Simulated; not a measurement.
# Hf2N2O: random displacements

This session takes Hf2N2O and sets out to compute energies and forces of randomly disturbed cells.

Computed with an electronic-structure code (DFT r2SCAN, scalar-relativistic, plane waves, PAW, unless a step's input says otherwise).

1 further run of the same task is left out (set aside as unsound or not needed). Runs told in other sessions of the task aren't counted.

**1. The system as given**

It takes space group P2_1/m (No. 11, monoclinic). Conventional cell: a = 4.255 Å, b = 3.427 Å, c = 8.664 Å, α = 90.00°, β = 100.35°, γ = 90.00°. Hf (site symmetry m) is surrounded by 6 N at 2.10 to 2.43 Å. Hf (site symmetry m) has 3 O at 1.99 to 2.20 Å and 2 N at 2.17 to 2.30 Å in its first shell of neighbours. N (site symmetry m) is surrounded by 4 Hf at 2.10 to 2.30 Å. N (site symmetry m) is surrounded by 4 Hf at 2.12 to 2.43 Å. Around O (site symmetry m) lie 3 Hf at 1.99 to 2.20 Å.

Structure file:

```cif
data_structure
_symmetry_space_group_name_H-M 'P 1'
_symmetry_Int_Tables_number 1
_cell_length_a 4.2546
_cell_length_b 3.4271
_cell_length_c 8.6637
_cell_angle_alpha 90.000
_cell_angle_beta 100.346
_cell_angle_gamma 90.000
_cell_volume 124.27
loop_
_atom_site_label
_atom_site_type_symbol
_atom_site_fract_x
_atom_site_fract_y
_atom_site_fract_z
_atom_site_occupancy
Hf1 Hf 0.21048 0.75000 0.89330 1
Hf2 Hf 0.37775 0.75000 0.32944 1
Hf3 Hf 0.62225 0.25000 0.67056 1
Hf4 Hf 0.78952 0.25000 0.10670 1
N1 N 0.16820 0.25000 0.75077 1
N2 N 0.28445 0.25000 0.09620 1
N3 N 0.71555 0.75000 0.90380 1
N4 N 0.83180 0.75000 0.24923 1
O1 O 0.68503 0.75000 0.56221 1
O2 O 0.31497 0.25000 0.43779 1
```

It goes back to an entry of the Materials Project, which need not be the stable form.

This cell was relaxed beforehand with the same method: volume 12.43 Å³/atom, gap on the mesh 1.59 eV.

**2. The reference cell**

Reference values: F = -65627.1142 eV; pressure 0.00 GPa; largest force 0.005 eV/Å; gap on the mesh 1.59 eV. It was computed beforehand with the settings of the runs below.

**3. Setting up random displacements**

All atoms are moved at random with no net shift, in some cells together with a random strain.

**4. At rms move = 0.100 Å**

Contents of input.yaml:

```yaml
crystal:
  lattice:
    - [4.5672916817, 0.2924746629, 0.0644797065]
    - [0.2355017826, 3.1723956381, -0.0452607774]
    - [-1.5072258513, -0.2183580201, 7.9751533793]
  atoms:
    - { symbol: Hf, position: [0.2041056094, 0.7357226291, 0.9093486727] }
    - { symbol: Hf, position: [0.3852044574, 0.7688790481, 0.3289575398] }
    - { symbol: Hf, position: [0.6187064465, 0.2398494148, 0.6645854907] }
    - { symbol: Hf, position: [0.7916423289, 0.2566757108, 0.1114118562] }
    - { symbol: "N", position: [0.1561261371, 0.2554316148, 0.7412388197] }
    - { symbol: "N", position: [0.3207095839, 0.2689624069, 0.0996686008] }
    - { symbol: "N", position: [0.7265706519, 0.7529115677, 0.9041861419] }
    - { symbol: "N", position: [0.8237744286, 0.7392020905, 0.2503817696] }
    - { symbol: O, position: [0.6558544993, 0.7273111533, 0.5527263787] }
    - { symbol: O, position: [0.3173058569, 0.255054364, 0.4374947299] }
basis:
  ecutwfc: 500
kpoints:
  mp_grid: { grid: [8, 8, 4] }
hamiltonian:
  xc: r2scan
scf:
  occupations: { method: gaussian, width: 0.05 }
output:
  forces: true
  stress: true
  eigenvalues: true
```

Command:

```
$ dft run input.yaml --threads 2 --pin off --max-ram 5120MiB --backend cpu --events-out ev --progress --plain --runs-dir out
```

Log:

```text
Warning: RAYON_NUM_THREADS=2 ignored (pool sized by the plan → 2); use --threads N
Engine: dft, aarch64-unknown-linux-gnu
Pseudopotentials: kind: paw
Pseudopotential: Hf, paw, valence charge 26, recommended cutoff 500 eV (meta_gga), Hf.paw
Pseudopotential: N, paw, valence charge 5, recommended cutoff 500 eV (meta_gga), N.paw
Pseudopotential: O, paw, valence charge 6, recommended cutoff 500 eV (meta_gga), O.paw
Functional definition: r2SCAN
  parameter k0 = 0.174
  parameter k1 = 0.065
  parameter a1 = 4.9479
  exchange = r2scan_x(k0 = k0, k1 = k1, a1 = a1)
  correlation = r2scan_c
Crystal: 10 atoms, lattice volume = 115.285 Å³
Basis set: ecut = 500 eV, 2949 PW (Γ), exchange–correlation on 144×96×240 points (64 copies of the dense FFT grid, shifted against one another)
Bands: 82, of which v1, the nominal top of the filled ones, is band 68 counted from 1 (67 counted from 0)
Symmetry: 1 space group operations
Space group: P1 (ITA 1), of the structure as read, at distance tolerance 4.9e-5 Å
k-points: 132 of 256 (time reversal used)
Non-local potential: Hf, projectors of the file, l = 0: 3, l = 1: 2, l = 2: 2, l = 3: 3
Non-local potential: N, projectors of the file, l = 0: 2, l = 1: 2, l = 2: 1
Non-local potential: O, projectors of the file, l = 0: 2, l = 1: 2, l = 2: 1
PAW form: soft (Blöchl's): semilocal exchange-correlation on the pseudo side does not see the compensation charge
PAW frozen core: Hf, regenerated for the run's functional (the file was generated under x = pbe(κ = 0.804, μ = 0.2195149727645171), c = pbe(β = 0.06672455060314922))
PAW frozen core: N, regenerated for the run's functional (the file was generated under x = pbe(κ = 0.804, μ = 0.2195149727645171), c = pbe(β = 0.06672455060314922))
PAW frozen core: O, regenerated for the run's functional (the file was generated under x = pbe(κ = 0.804, μ = 0.2195149727645171), c = pbe(β = 0.06672455060314922))
PAW one-centre angular grid: Hf, 974 points (default); XC on 160 Gauss nodes
PAW one-centre angular grid: N, 302 points (default); XC on 160 Gauss nodes
PAW one-centre angular grid: O, 302 points (default); XC on 160 Gauss nodes
Initial density: superposition of atomic densities (neutral atoms: chi_scale 0, normalization atom), corrected by the library's trained network
Initial wavefunctions: pseudopotential atomic-orbital guess
Functional: x = r2scan, c = r2scan; τ floored in thin density (d = 2e-4 eV/Å³)
SCF iter   1: F=—  HF=-65622.361883 eV  |F-HF|=—  |Δ(HF+E_count)|=         —  Δρ=1.33e-2  dr2=2.58e-1  dr2_τ=9.61e-1  ethr=1.77e-3  ⟨swp⟩=6.0  Hψ=34823  notcnv=0  defer=255
preconditioner: auto → Resta (q_TF=auto, 2.804 Å⁻¹)  ε∞=5.3  [insulator: Δε(μ)=1.132 eV  Ē_g=18.879 eV  σ=0.050 eV  W_gap=1.00  n_scr=44 (ndim 8)  ℏωp=39.1 eV  f_vac=0.062  D(μ)=0.00/eV (n_scr^D=0)  ε∞_Penn≈5.3]
SCF iter   2: F=—  HF=-65622.577145 eV  |F-HF|=—  |Δ(HF+E_count)|=   2.15e-1  Δρ=7.34e-3  dr2=7.25e-2  dr2_τ=5.84e-3  ethr=1.90e-4  ⟨swp⟩=2.0  Hψ=21764  notcnv=0  defer=937
SCF iter   3: F=—  HF=-65622.570421 eV  |F-HF|=—  |Δ(HF+E_count)|=   6.72e-3  Δρ=4.59e-3  dr2=1.76e-2  dr2_τ=1.92e-3  ethr=5.33e-5  ⟨swp⟩=2.0  Hψ=16874  notcnv=0  defer=541
automatic band count: iteration 3 solves 79 bands in place of 82: the levels show a gap, and the empty bands left out lie too high to hold charge; the band table lists the bands solved (type scf.n_extra_bands for more)
SCF iter   4: F=—  HF=-65622.570316 eV  |F-HF|=—  |Δ(HF+E_count)|=   1.06e-4  Δρ=1.33e-3  dr2=2.03e-3  dr2_τ=2.84e-4  ethr=1.29e-5  ⟨swp⟩=2.4  Hψ=16798  notcnv=0  defer=541
SCF iter   5: F=—  HF=-65622.570496 eV  |F-HF|=—  |Δ(HF+E_count)|=   1.81e-4  Δρ=3.98e-4  dr2=2.00e-4  dr2_τ=2.41e-5  ethr=1.49e-6  ⟨swp⟩=2.0  Hψ=17316  notcnv=0  defer=541
SCF iter   6: F=—  HF=-65622.570533 eV  |F-HF|=—  |Δ(HF+E_count)|=   3.68e-5  Δρ=1.91e-4  dr2=4.63e-5  dr2_τ=6.93e-6  ethr=1.47e-7  ⟨swp⟩=2.0  Hψ=18599  notcnv=0  defer=541
SCF iter   7: F=—  HF=-65622.570533 eV  |F-HF|=—  |Δ(HF+E_count)|=   6.75e-7  Δρ=6.72e-5  dr2=6.48e-6  dr2_τ=6.83e-7  ethr=3.41e-8  ⟨swp⟩=2.0  Hψ=16674  notcnv=0  defer=541
SCF iter   8: F=—  HF=-65622.570532 eV  |F-HF|=—  |Δ(HF+E_count)|=   6.50e-7  Δρ=3.72e-5  dr2=1.96e-6  dr2_τ=1.99e-7  ethr=4.77e-9  ⟨swp⟩=2.0  Hψ=18866  notcnv=0  defer=541
SCF iter   9: F=—  HF=-65622.570532 eV  |F-HF|=—  |Δ(HF+E_count)|=   4.21e-8  Δρ=1.16e-5  dr2=2.18e-7  dr2_τ=1.49e-8  ethr=1.44e-9  ⟨swp⟩=2.0  Hψ=16191  notcnv=0  defer=541
SCF iter  10: F=-65622.570532 eV  HF=-65622.570532 eV  |F-HF|=3.56e-8  |Δ(HF+E_count)|=   9.02e-8  Δρ=6.81e-6  dr2=4.63e-8  dr2_τ=6.46e-9  ethr=7.35e-11  ⟨swp⟩=11.0  Hψ=48116  notcnv=0
SCF 1 converged in 10 iterations: F = -65622.570532 eV  dr2 = 4.63e-8
SCF converged after 10 iterations
Free energy (F): -65622.570532 eV
Harris-Foulkes:  -65622.570532 eV  (|F-HF|=3.56e-8)
Internal energy: -65622.570532 eV  (E = F + TS)
E sigma→0 (E₀):  -65622.570532 eV
Fermi energy:    18.455296 eV
--- Per-component energies (eV) ---
  E_band       = 228.388023
  E_kinetic    = 2605.368730
  E_local      = -23361.781661  (includes V_loc(G=0)·N_el)
  E_nonlocal   = -4707.118097
  E_hartree    = 10913.075904
  E_xc         = -1531.771280
  E_vxc        = -1739.758783  (∫ρ·V_xc dr)
  E_paw        = -28654.202862  (= ΣΔE_a)
  E_vpaw       = 5514.924648  (= ΣTr[D̂ρ^β])
  E_aug_tail   = 0.002167  (compensation charges beyond the density's cutoff)
  E_vtau       = 90.601732  (kinetic-family band-sum trace: ∫τ·v_τ [+ j·A + Jᵃ·Aᵃ] dr)
  E_ewald      = -20887.247380
  E_core_change = 1.103947  (= ΣΔE_core)
  E_smearing   = -0.000000  (= −TS)
  E_closure    = -0.000000  (closes the sum)
  Σ components = -65622.570532   (vs F -65622.570532, Δ=0.00e0)
--- Forces (eV/Å), atoms counted from 1 ---
  atom   1  Hf     0.44549361     0.56773834    -2.59026890
  atom   2  Hf     1.02288132    -4.65444773    -4.98048271
  atom   3  Hf    -1.08399562     1.20340918     6.07916643
  atom   4  Hf    -0.28979591    -2.11153520    -3.01849772
  atom   5  N      0.91302555    -1.19041663    -0.14375986
  atom   6  N     -1.38825701    -0.03506911     1.29157435
  atom   7  N     -0.07055192    -0.39358427    -0.82740855
  atom   8  N      0.28650266     3.00890477     3.64777838
  atom   9  O      2.95706386    -1.97120421    -1.87955624
  atom  10  O     -2.79232465     5.57625351     2.42155506
  max |Σ_I F_I| component: 1.00e-4 eV/Å
--- Stress (GPa, compression-positive) ---
       -4.662483     -21.243492      -5.169563
      -21.243490      58.206004      12.638248
       -5.169563      12.638245      37.877174
  P = ⅓ Tr σ = 30.4736 GPa (304.736 kbar)
--- Band table (eV; the first three rows and the last of 132) ---
  k-point 0: bands = ["-45.3767", "-45.3389", "-44.6490", "-44.5913", "-14.3547", "-13.8273", "-13.5890", "-13.4583", "-13.4019", "-13.3374", "-13.1255", "-12.9765", "-12.7978", "-12.6909", "-12.5646", "-12.4422", "-2.8702", "-2.3533", "2.2234", "3.2057", "3.8573", "4.5674", "6.2995", "6.3010", "6.3074", "6.3163", "6.3470", "6.3558", "6.3737", "6.4041", "6.4053", "6.4074", "6.4124", "6.4198", "6.4277", "6.5165", "6.9588", "6.9797", "6.9875", "7.0157", "7.0208", "7.0323", "7.0401", "7.0588", "7.0729", "7.0946", "7.1009", "7.1421", "7.1748", "7.2880", "10.5401", "10.9515", "11.2687", "12.3619", "12.8886", "13.3713", "13.4248", "13.7528", "14.1538", "14.4747", "14.6306", "14.8885", "15.5581", "16.6449", "16.8251", "17.0760", "17.3332", "17.8948", "20.0200", "20.8026", "21.5222", "22.0684", "22.1656", "22.5616", "22.8762", "23.2752", "23.6566", "24.0518", "24.2799"]
  k-point 1: bands = ["-45.3766", "-45.3390", "-44.6490", "-44.5913", "-14.3591", "-13.8284", "-13.5866", "-13.4494", "-13.3963", "-13.3303", "-13.1373", "-12.9764", "-12.8077", "-12.6885", "-12.5646", "-12.4422", "-2.8627", "-2.3542", "2.1779", "3.2060", "3.8956", "4.5832", "6.2995", "6.3011", "6.3070", "6.3163", "6.3465", "6.3557", "6.3736", "6.4033", "6.4060", "6.4080", "6.4123", "6.4211", "6.4278", "6.5188", "6.9585", "6.9798", "6.9876", "7.0159", "7.0207", "7.0328", "7.0402", "7.0589", "7.0730", "7.0959", "7.1010", "7.1462", "7.1748", "7.2935", "10.5404", "10.9121", "11.1897", "12.1248", "12.9075", "13.4313", "13.6700", "13.8711", "14.3114", "14.4415", "14.6366", "14.8793", "15.6560", "16.4174", "16.8409", "16.9910", "17.1442", "17.8978", "20.0787", "20.9557", "21.5416", "21.7993", "22.3009", "22.5401", "22.8108", "23.4704", "23.6857", "24.1040", "24.2994"]
  k-point 2: bands = ["-45.3765", "-45.3390", "-44.6490", "-44.5913", "-14.3634", "-13.8295", "-13.5852", "-13.4377", "-13.3925", "-13.3219", "-13.1501", "-12.9762", "-12.8180", "-12.6862", "-12.5647", "-12.4422", "-2.8551", "-2.3553", "2.1350", "3.2048", "3.9331", "4.5989", "6.2995", "6.3012", "6.3066", "6.3163", "6.3461", "6.3555", "6.3735", "6.4029", "6.4061", "6.4087", "6.4121", "6.4224", "6.4280", "6.5212", "6.9581", "6.9799", "6.9876", "7.0160", "7.0206", "7.0333", "7.0403", "7.0590", "7.0730", "7.0969", "7.1011", "7.1509", "7.1749", "7.2991", "10.5425", "10.8578", "11.1314", "11.9600", "12.9285", "13.4834", "13.6655", "14.2085", "14.3707", "14.4266", "14.6951", "14.9468", "15.7928", "16.1446", "16.6206", "16.8853", "17.1323", "17.9031", "20.1441", "21.1193", "21.5590", "21.6357", "22.3111", "22.5326", "22.7904", "23.5665", "23.7907", "24.0469", "24.2361"]
  k-point 131: bands = ["-45.3362", "-45.3175", "-44.6165", "-44.5736", "-14.7910", "-14.6520", "-13.6578", "-13.6035", "-13.5550", "-13.3834", "-13.2216", "-13.1368", "-12.8168", "-12.7718", "-12.7573", "-12.7069", "-1.6681", "-1.4945", "3.4728", "3.8673", "4.6726", "5.0365", "6.2391", "6.2783", "6.2813", "6.3019", "6.3236", "6.3440", "6.3749", "6.3819", "6.3932", "6.4080", "6.4198", "6.4303", "6.4420", "6.4548", "6.9650", "6.9942", "7.0114", "7.0229", "7.0429", "7.0534", "7.0695", "7.0791", "7.0907", "7.1040", "7.1140", "7.1501", "7.1818", "7.2695", "10.6911", "10.8598", "11.5836", "11.8930", "12.8874", "13.0709", "13.3871", "13.5959", "14.0065", "14.1677", "14.3344", "14.5206", "14.8554", "15.4176", "16.1619", "16.6962", "17.0149", "17.2153", "21.3748", "21.5141", "22.0410", "22.3872", "22.8041", "22.8959", "22.9552", "23.3735", "23.6140", "23.9699", "24.3075"]
```

Wall time 2.2 min (2 threads of Arm Neoverse V2, shared host); peak memory 1.3 GiB.

(Part 1 of 2 ends here.)
